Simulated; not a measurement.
# Yb: moment against volume, part 2 of 4

Aim: scale the cell of Yb and follow its moments, with and without spin polarisation. Methods of the runs shown: PAW.

DFT r²SCAN; a database cell (COD). Earlier steps stand in the parts before.

**10. Volume scaled by 0.88, PAW**

input.yaml reads:

```yaml
crystal:
  lattice:
    - [3.7180459807, 0.0, 0.0]
    - [-1.8590229903, 3.2199222717, 0.0]
    - [0.0, 0.0, 6.119505613]
  atoms:
    - { symbol: Yb, position: [0.3333333333, 0.6666666667, 0.25], spin: 1.0 }
    - { symbol: Yb, position: [0.6666666667, 0.3333333333, 0.75], spin: 1.0 }
magnetization:
  spin_polarized: true
kpoints:
  mp_grid: { grid: [9, 9, 5] }
scf:
  occupations: { method: fermi_dirac, width: 0.08 }
hamiltonian:
  xc: r2scan
  pseudopotentials: { kind: paw }
output:
  forces: true
  stress: true
  eigenvalues: true
  populations: true
  write_density: true
  write_potential: true
  elf: true
  volumetric_format: npy
```

Command:

```console
dft run input.yaml --threads 1 --pin off --max-ram 3072MiB --backend cpu --events-out ev --progress --plain --runs-dir out
```

The log of the run:

```text
Warning: where an SCF of this run starts from atoms to list the orders of its open shells, Yb (sites 0, 1, from 0) starts with 0.44 μB on its 4f shell and 0.44 μB on its 5d shell, in the place of the 1.00 μB that the deck gives it: its open shells can hold no more by Hund's first rule. To start from spheres of the given moment, type scf.initial_density.shell_occupations: []
Yb: projections on atomic orbitals take those of the free atom [Kr 4d10] 4f14 5s2 5p6 5d0 6s2, of charge +0.00 (hamiltonian.pseudopotentials.projection_atoms); the dataset's partial waves leave at most 1.5e-4 of an orbital's norm unspanned inside its sphere
Engine: dft
Pseudopotentials: kind: paw
Pseudopotential: Yb, paw, valence charge 24, recommended cutoff 500 eV (meta_gga)
Functional definition: r2SCAN
  parameter k0 = 0.174
  parameter k1 = 0.065
  parameter a1 = 4.9479
  exchange = r2scan_x(k0 = k0, k1 = k1, a1 = a1)
  correlation = r2scan_c
Crystal: 2 atoms, lattice volume = 73.262 Å³
Basis set: ecut = 500 eV, 1823 PW (Γ), exchange–correlation on 120×120×180 points (64 copies of the dense FFT grid, shifted against one another)
Bands: 30, of which v1, the nominal top of the filled ones, is band 24 counted from 1 (23 counted from 0)
Symmetry: 24 space group operations
Space group: P63/mmc (ITA 194), of the structure as read, at distance tolerance 4.2e-5 Å
Magnetic group: BNS 194.263 (UNI 1493), of the structure as read, at distance tolerance 4.2e-5 Å
k-points: 36 of 405
Non-local potential: Yb, projectors of the file, l = 0: 3, l = 1: 2, l = 2: 2, l = 3: 3
PAW form: soft (Blöchl's): semilocal exchange-correlation on the pseudo side does not see the compensation charge
PAW frozen core: Yb, regenerated for the run's functional (the file was generated under x = pbe(κ = 0.804, μ = 0.2195149727645171), c = pbe(β = 0.06672455060314922))
PAW one-centre angular grid: Yb, 2702 points (default); XC on 160 Gauss nodes
Initial density: superposition of atomic densities (chi_scale 0.1, normalization cell)
Starting moments: Σ|m| = 2 μB on 2 of 2 sites
Initial wavefunctions: pseudopotential atomic-orbital guess
Functional: x = r2scan, c = r2scan; τ floored in thin density (d = 2e-4 eV/Å³)
iter 1 solved again at ethr=1.88e-4 eV; its pass at ethr=3.10e-3 eV (dr2=9.04e-2 eV) is discarded
SCF iter   1: F=—  HF=-27611.389784 eV  |F-HF|=—  |Δ(HF+E_count)|=         —  Δρ=2.34e-2 (↑2.08e-2 ↓2.34e-2)  dr2=9.01e-2  dr2_τ=3.07e-3  dr2_m=3.03e-1  M=0.806 μB ∫|m|=0.806 μB  β_m=0.55  ethr=1.88e-4  ⟨swp⟩=2.1  Hψ=12150  notcnv=0
Mixer restart at iter 1: flushing history
preconditioner: auto → Kerker (q_TF=auto, 2.543 Å⁻¹)  [metal: Δε(μ)=0.029 eV  Ē_g=9.544 eV  σ=0.080 eV  W_gap=0.09  n_scr=22 (ndim 8)  ℏωp=28.8 eV  f_vac=0.000  D(μ)=6.88/eV (n_scr^D=98)]
spin=Collinear: Kerker preconditioning applied to the charge; magnetization (m = ρ↑ − ρ↓) channel mixes plain (no charge-response kernel on spin).
SCF iter   2: F=—  HF=-27611.500117 eV  |F-HF|=—  |Δ(HF+E_count)|=   1.10e-1  Δρ=1.29e-2 (↑1.29e-2 ↓9.04e-3)  dr2=7.04e-2  dr2_τ=1.92e-3  dr2_m=6.64e-2  M=0.751 μB ∫|m|=0.751 μB  β_m=1.00  ethr=1.88e-4  ⟨swp⟩=2.9  Hψ=4870  notcnv=0  defer=6  κ⁻¹=1.0e0(r=1)
SCF iter   3: F=—  HF=-27611.533967 eV  |F-HF|=—  |Δ(HF+E_count)|=   3.38e-2  Δρ=4.86e-3 (↑4.06e-3 ↓4.86e-3)  dr2=3.80e-2  dr2_τ=1.94e-4  dr2_m=5.08e-3  M=0.574 μB ∫|m|=0.574 μB  β_m=1.00  ethr=1.47e-4  ⟨swp⟩=2.1  Hψ=3429  notcnv=0  defer=6  κ⁻¹=3.0e-1(r=2)
SCF iter   4: F=—  HF=-27611.580219 eV  |F-HF|=—  |Δ(HF+E_count)|=   4.63e-2  Δρ=3.61e-3 (↑2.37e-3 ↓3.61e-3)  dr2=2.16e-2  dr2_τ=1.69e-4  dr2_m=1.51e-3  M=0.446 μB ∫|m|=0.466 μB  β_m=1.00  ethr=7.93e-5  ⟨swp⟩=2.0  Hψ=3883  notcnv=0  defer=6  κ⁻¹=1.6e-2(r=3)
SCF iter   5: F=—  HF=-27611.658871 eV  |F-HF|=—  |Δ(HF+E_count)|=   7.87e-2  Δρ=3.22e-3 (↑2.40e-3 ↓3.22e-3)  dr2=1.63e-2  dr2_τ=3.94e-5  dr2_m=1.72e-4  M=0.188 μB ∫|m|=0.351 μB  β_m=1.00  ethr=4.49e-5  ⟨swp⟩=2.0  Hψ=4640  notcnv=0  defer=8  κ⁻¹=1.4e-3(r=4)
SCF iter   6: F=—  HF=-27611.670432 eV  |F-HF|=—  |Δ(HF+E_count)|=   1.16e-2  Δρ=3.43e-3 (↑1.40e-3 ↓3.43e-3)  dr2=1.39e-2  dr2_τ=4.99e-5  dr2_m=8.08e-4  M=0.181 μB ∫|m|=0.333 μB  β_m=1.00  ethr=3.40e-5  ⟨swp⟩=2.3  Hψ=3043  notcnv=0  defer=8  κ⁻¹=5.6e-4(r=5)
SCF iter   7: F=—  HF=-27611.675318 eV  |F-HF|=—  |Δ(HF+E_count)|=   4.89e-3  Δρ=2.83e-3 (↑9.62e-4 ↓2.83e-3)  dr2=9.30e-3  dr2_τ=2.48e-5  dr2_m=7.44e-4  M=0.176 μB ∫|m|=0.320 μB  β_m=1.00  ethr=2.90e-5  ⟨swp⟩=1.4  Hψ=2670  notcnv=0  defer=8  κ⁻¹=2.4e-4(r=6)
SCF iter   8: F=—  HF=-27611.684413 eV  |F-HF|=—  |Δ(HF+E_count)|=   9.09e-3  Δρ=1.15e-3 (↑5.21e-4 ↓1.15e-3)  dr2=1.64e-3  dr2_τ=4.95e-6  dr2_m=2.76e-4  M=0.142 μB ∫|m|=0.271 μB  β_m=0.30  ethr=1.94e-5  ⟨swp⟩=2.0  Hψ=3988  notcnv=0  defer=8  κ⁻¹=5.3e-5(r=7)
[... 43 lines left out ...]
SCF iter  42: F=-27611.689163 eV  HF=-27611.689163 eV  |F-HF|=1.01e-8  |Δ(HF+E_count)|=   1.58e-7  Δρ=3.11e-6 (↑3.11e-6 ↓2.21e-6)  dr2=1.73e-8  dr2_τ=1.63e-11  dr2_m=2.19e-10  M=0.002 μB ∫|m|=0.004 μB  β_m=1.00  ethr=1.00e-12  ⟨swp⟩=6.0  Hψ=17787  notcnv=0  κ⁻¹=2.5e-5(r=8)
iter 43 did not close the SCF: its close was put off for a magnetic moment that had not settled (scf_convergence_deferred on its scf_iter line)
SCF iter  43: F=-27611.689163 eV  HF=-27611.689163 eV  |F-HF|=6.08e-10  |Δ(HF+E_count)|=   2.40e-8  Δρ=2.13e-6 (↑2.13e-6 ↓1.49e-6)  dr2=7.84e-9  dr2_τ=1.37e-11  dr2_m=1.80e-10  M=0.002 μB ∫|m|=0.005 μB  β_m=1.00  ethr=1.00e-12  ⟨swp⟩=5.3  Hψ=15324  notcnv=0  κ⁻¹=6.7e-4(r=8)
iter 44 did not close the SCF: its close was put off for a magnetic moment that had not settled (scf_convergence_deferred on its scf_iter line)
SCF iter  44: F=-27611.689163 eV  HF=-27611.689164 eV  |F-HF|=5.36e-8  |Δ(HF+E_count)|=   5.87e-8  Δρ=5.36e-6 (↑5.36e-6 ↓3.88e-6)  dr2=5.35e-8  dr2_τ=1.69e-11  dr2_m=4.09e-10  M=0.001 μB ∫|m|=0.003 μB  β_m=1.00  ethr=1.00e-12  ⟨swp⟩=5.1  Hψ=16309  notcnv=0  κ⁻¹=8.5e-4(r=8)
iter 45 did not close the SCF: its close was put off for a magnetic moment that had not settled (scf_convergence_deferred on its scf_iter line)
SCF iter  45: F=-27611.689163 eV  HF=-27611.689164 eV  |F-HF|=4.40e-8  |Δ(HF+E_count)|=   1.52e-8  Δρ=4.75e-6 (↑4.75e-6 ↓3.86e-6)  dr2=4.53e-8  dr2_τ=1.28e-11  dr2_m=1.72e-10  M=0.001 μB ∫|m|=0.002 μB  β_m=1.00  ethr=1.00e-12  ⟨swp⟩=5.2  Hψ=15254  notcnv=0  κ⁻¹=1.8e-3(r=8)
iter 46 did not close the SCF: its close was put off for a magnetic moment that had not settled (scf_convergence_deferred on its scf_iter line)
SCF iter  46: F=-27611.689164 eV  HF=-27611.689164 eV  |F-HF|=1.46e-10  |Δ(HF+E_count)|=   4.91e-9  Δρ=1.37e-6 (↑1.37e-6 ↓1.16e-6)  dr2=3.21e-9  dr2_τ=4.01e-12  dr2_m=5.37e-11  M=0.001 μB ∫|m|=0.003 μB  β_m=1.00  ethr=1.00e-12  ⟨swp⟩=5.6  Hψ=14677  notcnv=0  κ⁻¹=2.3e-3(r=8)
SCF iter  47: F=-27611.689164 eV  HF=-27611.689164 eV  |F-HF|=9.17e-9  |Δ(HF+E_count)|=   1.47e-8  Δρ=1.62e-6 (↑1.53e-6 ↓1.62e-6)  dr2=6.86e-9  dr2_τ=4.85e-12  dr2_m=2.49e-11  M=0.001 μB ∫|m|=0.002 μB  ethr=1.00e-12  ⟨swp⟩=5.3  Hψ=15370  notcnv=0
SCF 1 converged in 47 iterations: F = -27611.689164 eV  dr2 = 6.86e-9
this state was not tested for a lower state beside it, because the mixer in use, unlike msr1, does not test its closes by its own steps (another_mixer; see scf.mixing.algorithm and scf.lower_state_search)
SCF converged after 47 iterations
Magnetization: 0.0007 μB (24.0004 up, 23.9996 down)
Absolute magnetization: 0.0018 μB (∫|ρ↑−ρ↓|, with the PAW one-centre terms)
Spin contamination: 0.0000 ħ² per cell (⟨S²⟩ above its minimum at these occupations)
Per-site moments (μB) at R_I (Å): [(0.00024327725680816693, 1.5336939670328373), (0.0002432772568082029, 1.5336939670328373)]
Free energy (F): -27611.689164 eV
Harris-Foulkes:  -27611.689164 eV  (|F-HF|=9.17e-9)
Internal energy: -27611.579623 eV  (E = F + TS)
E sigma→0 (E₀):  -27611.634393 eV
Entropy (-TS):   -0.109540 eV (-54.770 meV/atom)
Fermi energy:    10.352834 eV
--- Per-component energies (eV) ---
  E_band       = -36.575225
  E_kinetic    = 707.820334
  E_local      = -12656.869069  (includes V_loc(G=0)·N_el)
  E_nonlocal   = 1090.096202
  E_hartree    = 5504.489703
  E_xc         = -319.386881
  E_vxc        = -455.503869  (∫ρ·V_xc dr)
  E_paw        = -14726.489067  (= ΣΔE_a)
  E_vpaw       = 240.571633  (= ΣTr[D̂ρ^β])
  E_aug_tail   = 0.000003  (compensation charges beyond the density's cutoff)
  E_vtau       = 28.317840  (kinetic-family band-sum trace: ∫τ·v_τ [+ j·A + Jᵃ·Aᵃ] dr)
  E_ewald      = -7212.939262
  E_core_change = 1.698413  (= ΣΔE_core)
  E_smearing   = -0.109540  (= −TS)
  E_closure    = -0.000000  (closes the sum)
  Σ components = -27611.689164   (vs F -27611.689164, Δ=0.00e0)
--- Forces (eV/Å), atoms counted from 1 ---
  atom   1  Yb     0.00000000    -0.00000000     0.00000000
  atom   2  Yb    -0.00000000     0.00000000     0.00000000
  max |Σ_I F_I| component: 2.89e-19 eV/Å
--- Stress (GPa, compression-positive) ---
       -0.842956      -0.000000       0.000000
       -0.000000      -0.842956       0.000000
        0.000000       0.000000      -0.611261
  P = ⅓ Tr σ = -0.7657 GPa (-7.657 kbar)
--- Band table (eV; the first three rows and the last of 72) ---
  k-point 0 ↑: bands = ["-42.9399", "-42.9243", "-14.8394", "-14.5705", "-14.5705", "-14.5291", "-14.5291", "-14.5217", "5.0114", "8.5319", "9.8389", "9.8484", "9.8611", "9.8646", "9.8879", "9.8879", "9.9009", "9.9009", "9.9242", "9.9242", "9.9348", "9.9348", "9.9461", "9.9493", "10.5214", "13.4440", "13.4773", "13.4773", "14.0886", "14.0886"]
  k-point 1 ↑: bands = ["-42.9384", "-42.9258", "-14.8101", "-14.5665", "-14.5665", "-14.5531", "-14.5330", "-14.5330", "5.2450", "7.9535", "9.8276", "9.8327", "9.8717", "9.8777", "9.8777", "9.9005", "9.9029", "9.9029", "9.9194", "9.9194", "9.9464", "9.9490", "9.9518", "9.9518", "10.8993", "13.1485", "13.4095", "13.4095", "13.9123", "13.9123"]
  k-point 2 ↑: bands = ["-42.9345", "-42.9297", "-14.7324", "-14.6343", "-14.5562", "-14.5562", "-14.5434", "-14.5434", "5.9098", "6.8913", "9.8234", "9.8257", "9.8742", "9.8742", "9.8830", "9.8830", "9.8895", "9.9031", "9.9435", "9.9435", "9.9472", "9.9482", "9.9572", "9.9572", "11.6243", "12.4380", "13.4033", "13.4033", "13.5967", "13.5967"]
  k-point 35 ↓: bands = ["-42.9195", "-42.9195", "-14.7788", "-14.7788", "-14.7385", "-14.7098", "-14.5872", "-14.5872", "9.7689", "9.7689", "9.8153", "9.8226", "9.8661", "9.8661", "9.8724", "9.8724", "9.8842", "9.8895", "9.9227", "9.9227", "9.9709", "9.9709", "10.3829", "10.5367", "10.5367", "10.5589", "11.1802", "11.1802", "13.9002", "14.7443"]
--- Löwdin populations: 2 sites ---
  site symbol       q [e]    m [muB]
     0     Yb     23.9556     0.0004
     1     Yb     23.9556     0.0004
  spilling = 0.001852 (of n_electrons = 48.000000)
```

Run time: 64 s. Hardware: 1 thread of Intel Xeon 6975P-C (Granite Rapids), shared host; peak memory 0.68 GiB.

Result: total moment 0.00 μB; site moments Yb1 0.00, Yb2 0.00 μB; pressure -0.77 GPa; no gap.

Density in a lattice plane of the grid's cell (edges 3.72 and 6.12 Å, at 0.333 of the third edge), which holds Yb.

Values in e/Å³, 12 rows by 8 columns:
```
 0.08  0.07  0.07  0.10  0.24  0.54  0.45  0.17
 0.13  0.08  0.08  0.23  2.14  9.43  6.74  1.01
 0.18  0.08  0.09  0.41  6.42 33.24 23.18  2.61
 0.13  0.08  0.08  0.24  2.19  9.72  6.93  1.02
 0.08  0.07  0.07  0.10  0.23  0.51  0.42  0.16
 0.07  0.07  0.07  0.08  0.08  0.09  0.09  0.08
 0.08  0.09  0.09  0.08  0.08  0.07  0.07  0.08
 0.13  0.23  0.21  0.11  0.08  0.08  0.08  0.08
 0.18  0.38  0.34  0.15  0.08  0.08  0.08  0.09
 0.13  0.22  0.21  0.11  0.08  0.08  0.08  0.08
 0.08  0.10  0.09  0.08  0.08  0.07  0.07  0.08
 0.07  0.07  0.07  0.07  0.08  0.09  0.08  0.08
```
Columns run along the first of these edges and rows up along the second, over one cell in 8 and 12 even steps from the bottom left corner. Atoms in the plane (fractional): Yb at (0.67, 0.75).

ELF in the same plane.

Ten even steps from '0' (0.08) to '9' (0.81):
```
24553100000000
02442001454310
01320026899851
00110058999973
00110169988984
00110158999973
01320026899851
02442002455310
24554100000000
34444321000112
21112234434443
00000124555531
00000002455420
01110001355310
01221001344200
01110001355310
00000002455420
00000124555531
21112233333433
44444321000012
```
Columns run along the first of these edges and rows up along the second, over one cell in 14 and 20 even steps from the bottom left corner. Atoms in the plane (fractional): Yb at (0.67, 0.75).

Both are smooth fields of the valence electrons: close to the nuclei they are not physical.

The highest ELF values outside the cores: 0.66 between the atoms, 2.6 Å from Yb.

**11. Volume scaled by 0.88, no spin polarisation, PAW**

input.yaml reads:

```yaml
crystal:
  lattice:
    - [3.7180459807, 0.0, 0.0]
    - [-1.8590229903, 3.2199222717, 0.0]
    - [0.0, 0.0, 6.119505613]
  atoms:
    - { symbol: Yb, position: [0.3333333333, 0.6666666667, 0.25] }
    - { symbol: Yb, position: [0.6666666667, 0.3333333333, 0.75] }
kpoints:
  mp_grid: { grid: [9, 9, 5] }
scf:
  occupations: { method: fermi_dirac, width: 0.08 }
hamiltonian:
  xc: r2scan
  pseudopotentials: { kind: paw }
output:
  forces: true
  stress: true
  eigenvalues: true
```

Command:

```console
dft run input.yaml --threads 1 --pin off --max-ram 3072MiB --backend cpu --events-out ev --progress --plain --runs-dir out
```

The log of the run (excerpt; [...] marks lines left out):

```text
band count auto-derived: 30, from the close of a first SCF at 29 (N_el = 48.0; filled up to band 24; 29 by the electrons, moments and atoms)
[...]
Pseudopotentials: kind: paw
Pseudopotential: Yb, paw, valence charge 24, recommended cutoff 500 eV (meta_gga)
Functional definition: r2SCAN
[...]
Crystal: 2 atoms, lattice volume = 73.262 Å³
[...]
Fermi energy:    10.352858 eV
[...]
--- Forces (eV/Å), atoms counted from 1 ---
  atom   1  Yb     0.00000000    -0.00000000     0.00000000
  atom   2  Yb    -0.00000000     0.00000000     0.00000000
[...]
--- Stress (GPa, compression-positive) ---
       -0.843585      -0.000000       0.000000
       -0.000000      -0.843585       0.000000
        0.000000       0.000000      -0.611539
  P = ⅓ Tr σ = -0.7662 GPa (-7.662 kbar)
--- Band table (eV; the first three rows and the last of 36) ---
[...]
```

It took 9.7 s on 1 thread of Intel Xeon 6975P-C (Granite Rapids), shared host; peak memory 0.6 GiB.

Result: pressure -0.77 GPa; no gap.

**12. Volume scaled by 0.94, PAW**

input.yaml reads:

```yaml
crystal:
  lattice:
    - [3.8006961432, 0.0, 0.0]
    - [-1.9003480716, 3.291499412, 0.0]
    - [0.0, 0.0, 6.2555389316]
  atoms:
    - { symbol: Yb, position: [0.3333333333, 0.6666666667, 0.25], spin: 1.0 }
    - { symbol: Yb, position: [0.6666666667, 0.3333333333, 0.75], spin: 1.0 }
magnetization:
  spin_polarized: true
kpoints:
  mp_grid: { grid: [9, 9, 5] }
scf:
  occupations: { method: fermi_dirac, width: 0.08 }
hamiltonian:
  xc: r2scan
  pseudopotentials: { kind: paw }
output:
  forces: true
  stress: true
  eigenvalues: true
  populations: true
  write_density: true
  write_potential: true
  elf: true
  volumetric_format: npy
```

Command:

```console
dft run input.yaml --threads 1 --pin off --max-ram 3072MiB --backend cpu --events-out ev --progress --plain --runs-dir out
```

The log of the run (excerpt; [...] marks lines left out):

```text
Warning: where an SCF of this run starts from atoms to list the orders of its open shells, Yb (sites 0, 1, from 0) starts with 0.44 μB on its 4f shell and 0.44 μB on its 5d shell, in the place of the 1.00 μB that the deck gives it: its open shells can hold no more by Hund's first rule. To [...]
Yb: projections on atomic orbitals take those of the free atom [Kr 4d10] 4f14 5s2 5p6 5d0 6s2, of charge +0.00 (hamiltonian.pseudopotentials.projection_atoms); the dataset's partial waves leave at most 1.5e-4 of an orbital's norm unspanned inside its sphere
[...]
Fermi energy:    9.588191 eV
[...]
--- Forces (eV/Å), atoms counted from 1 ---
  atom   1  Yb     0.00000000    -0.00000000    -0.00000000
  atom   2  Yb    -0.00000000     0.00000000     0.00000000
[...]
--- Stress (GPa, compression-positive) ---
       -1.729303      -0.000000       0.000000
       -0.000000      -1.729303       0.000000
        0.000000       0.000000      -1.613264
  P = ⅓ Tr σ = -1.6906 GPa (-16.906 kbar)
--- Band table (eV; the first three rows and the last of 72) ---
[...]
--- Löwdin populations: 2 sites ---
  site symbol       q [e]    m [muB]
     0     Yb     23.9442     0.0523
     1     Yb     23.9442     0.0523
  spilling = 0.002323 (of n_electrons = 48.000000)
```

Wall time 39 s (1 thread of Intel Xeon 6975P-C (Granite Rapids), shared host); peak memory 0.71 GiB.

Result: total moment 0.11 μB; site moments Yb1 0.03, Yb2 0.03 μB; pressure -1.69 GPa; no gap.

Density in a lattice plane of the grid's cell (edges 3.80 and 6.26 Å, at 0.333 of the third edge), which holds Yb.

Ten even steps from '0' (0.07 e/Å³) to '9' (37.18 e/Å³):
```
00000000000000
00000000000000
00000000011000
00000000355200
00000001598300
00000000355200
00000000011000
00000000000000
00000000000000
00000000000000
00000000000000
00000000000000
00000000000000
00000000000000
00000000000000
00000000000000
00000000000000
00000000000000
00000000000000
00000000000000
```
Columns run along the first of these edges and rows up along the second, over one cell in 14 and 20 even steps from the bottom left corner. Atoms in the plane (fractional): Yb at (0.67, 0.75).

ELF in the same plane.

Values, 12 rows by 8 columns:
```
0.17 0.45 0.39 0.11 0.13 0.29 0.25 0.09
0.07 0.27 0.17 0.13 0.61 0.79 0.77 0.43
0.09 0.18 0.10 0.23 0.77 0.69 0.77 0.63
0.07 0.27 0.17 0.13 0.61 0.79 0.77 0.43
0.17 0.45 0.39 0.11 0.13 0.29 0.25 0.09
0.39 0.41 0.41 0.34 0.19 0.12 0.13 0.24
0.17 0.11 0.12 0.22 0.41 0.49 0.48 0.35
0.07 0.12 0.11 0.09 0.26 0.49 0.46 0.17
0.09 0.22 0.19 0.08 0.19 0.44 0.40 0.11
0.07 0.12 0.11 0.09 0.26 0.49 0.46 0.17
0.17 0.11 0.12 0.22 0.41 0.49 0.48 0.35
0.39 0.41 0.41 0.34 0.19 0.12 0.13 0.24
```
Columns run along the first of these edges and rows up along the second, over one cell in 8 and 12 even steps from the bottom left corner. Atoms in the plane (fractional): Yb at (0.67, 0.75).

Both are smooth fields of the valence electrons: close to the nuclei they are not physical.

Spin density (up less down) in a lattice plane of the grid's cell (edges 3.80 and 6.26 Å, at 0.333 of the third edge), which holds Yb.

Ten even steps from ' ' (-0.01 e/Å³) to '@' (0.05 e/Å³):
```
::::::::::::::::......::::::
::::....::::::::......::::::
..............::::....::::..
..............::==++++--....
            ..::**@@@@==....
..............::==++++--....
..............::::....::::..
::::....::::::::......::::::
::::::::::::::::......::::::
::::::::::::::::......::::::
::::::::::::::..........::::
::::::::::::................
..............          ....
............                
  ........                  
............                
..............          ....
::::::::::::................
::::::::::::::..........::::
::::::::::::::::......::::::
```
Columns run along the first of these edges and rows up along the second, over one cell in 14 and 20 even steps from the bottom left corner. Atoms in the plane (fractional): Yb at (0.67, 0.75).

The highest ELF values outside the cores: 0.62 between the atoms, 2.7 Å from Yb.

**13. Volume scaled by 0.94, no spin polarisation, PAW**

input.yaml reads:

```yaml
crystal:
  lattice:
    - [3.8006961432, 0.0, 0.0]
    - [-1.9003480716, 3.291499412, 0.0]
    - [0.0, 0.0, 6.2555389316]
  atoms:
    - { symbol: Yb, position: [0.3333333333, 0.6666666667, 0.25] }
    - { symbol: Yb, position: [0.6666666667, 0.3333333333, 0.75] }
kpoints:
  mp_grid: { grid: [9, 9, 5] }
scf:
  occupations: { method: fermi_dirac, width: 0.08 }
hamiltonian:
  xc: r2scan
  pseudopotentials: { kind: paw }
output:
  forces: true
  stress: true
  eigenvalues: true
```

Command:

```console
dft run input.yaml --threads 1 --pin off --max-ram 3072MiB --backend cpu --events-out ev --progress --plain --runs-dir out
```

The log of the run (excerpt; [...] marks lines left out):

```text
band count auto-derived: 30, from the close of a first SCF at 29 (N_el = 48.0; filled up to band 24; 29 by the electrons, moments and atoms)
[...]
Pseudopotentials: kind: paw
Pseudopotential: Yb, paw, valence charge 24, recommended cutoff 500 eV (meta_gga)
Functional definition: r2SCAN
[...]
Crystal: 2 atoms, lattice volume = 78.257 Å³
[...]
Fermi energy:    9.584636 eV
[...]
--- Forces (eV/Å), atoms counted from 1 ---
  atom   1  Yb     0.00000000    -0.00000000    -0.00000000
  atom   2  Yb    -0.00000000     0.00000000     0.00000000
[...]
--- Stress (GPa, compression-positive) ---
       -1.797479      -0.000000       0.000000
       -0.000000      -1.797479       0.000000
        0.000000       0.000000      -1.495540
  P = ⅓ Tr σ = -1.6968 GPa (-16.968 kbar)
--- Band table (eV; the first three rows and the last of 36) ---
[...]
```

It took 9.8 s on 1 thread of Intel Xeon 6975P-C (Granite Rapids), shared host; peak memory 0.63 GiB.

Result: pressure -1.70 GPa; no gap.

(Part 2 of 4 ends here.)
